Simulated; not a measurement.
Program: an electronic-structure code.

Input:

```yaml
accuracy: low
crystal:
  lattice:
    - [8.08962, -3.94128, 0.0]
    - [8.08962, 3.94128, 0.0]
    - [-0.498036, 0.0, 6.517158]
  atoms:
    - { symbol: Cs, position: [0.30846491, 0.31079073, 0.18767994] }
    - { symbol: Cs, position: [0.69394476, 0.70825936, 0.83697742] }
    - { symbol: Mo, position: [0.10883284, 0.10165126, 0.66009519] }
    - { symbol: Mo, position: [0.87327316, 0.89132328, 0.35520644] }
    - { symbol: Mo, position: [0.80203929, 0.31628507, 0.27484003] }
    - { symbol: Mo, position: [0.68074026, 0.2140893, 0.72587972] }
    - { symbol: Mo, position: [0.21423911, 0.67816316, 0.74135695] }
    - { symbol: Mo, position: [0.32522277, 0.78163894, 0.27648388] }
    - { symbol: O, position: [0.54352366, 0.54087425, 0.32648752] }
    - { symbol: O, position: [0.45830066, 0.47573941, 0.67943656] }
    - { symbol: O, position: [0.71276669, 0.30058771, 0.00459987] }
    - { symbol: O, position: [0.27844962, 0.72245053, 0.02657939] }
    - { symbol: O, position: [0.14630409, 0.12593975, 0.90381658] }
    - { symbol: O, position: [0.83257779, 0.8679616, 0.10440471] }
    - { symbol: O, position: [0.18352466, 0.21462317, 0.54972044] }
    - { symbol: O, position: [0.7680767, 0.81155919, 0.46856356] }
    - { symbol: O, position: [0.02289275, 0.03650808, 0.29653785] }
    - { symbol: O, position: [0.95169167, 0.9847411, 0.7263507] }
    - { symbol: O, position: [0.9119694, 0.40916049, 0.21409242] }
    - { symbol: O, position: [0.58308661, 0.12272752, 0.81138548] }
    - { symbol: O, position: [0.11492465, 0.57963241, 0.80890089] }
    - { symbol: O, position: [0.41441038, 0.88686843, 0.19839095] }
    - { symbol: O, position: [0.83341848, 0.30657053, 0.58482334] }
    - { symbol: O, position: [0.67408233, 0.16436165, 0.41069203] }
    - { symbol: O, position: [0.13893787, 0.70665129, 0.43793826] }
    - { symbol: O, position: [0.2997495, 0.8393117, 0.59197018] }
basis:
  ecutwfc: 420.0
kpoints:
  mp_grid: { grid: [1, 1, 2] }
hamiltonian:
  xc: pbe
scf:
  occupations: { method: fermi_dirac, width: 0.05 }
  lower_state_search: "off"
  max_iter: 63
md:
  timestep: -0.5
  n_steps: 25
  ensemble: nvt_nose_hoover
  temperature: 650.0
  initial_velocities: maxwell_boltzmann
  seed: 756692
  nose_hoover: { tau: 200.0, chain_length: 3 }
```

Run as:

```bash
$ dft run input.yaml --threads 1 --pin off --max-ram 3072MiB --backend cpu --events-out ev --progress --plain --runs-dir out
```

Question: What does the program answer?

Answer: The program refused the input.

```
Error: invalid value for `md.timestep`: must be finite and > 0; got -0.5 fs
```

Time and hardware: the PBE dynamics run behind this (26 atoms in its input) lasted 0.03 s of wall time on one thread of Arm Neoverse V1. The host was shared, and the program was a development build.
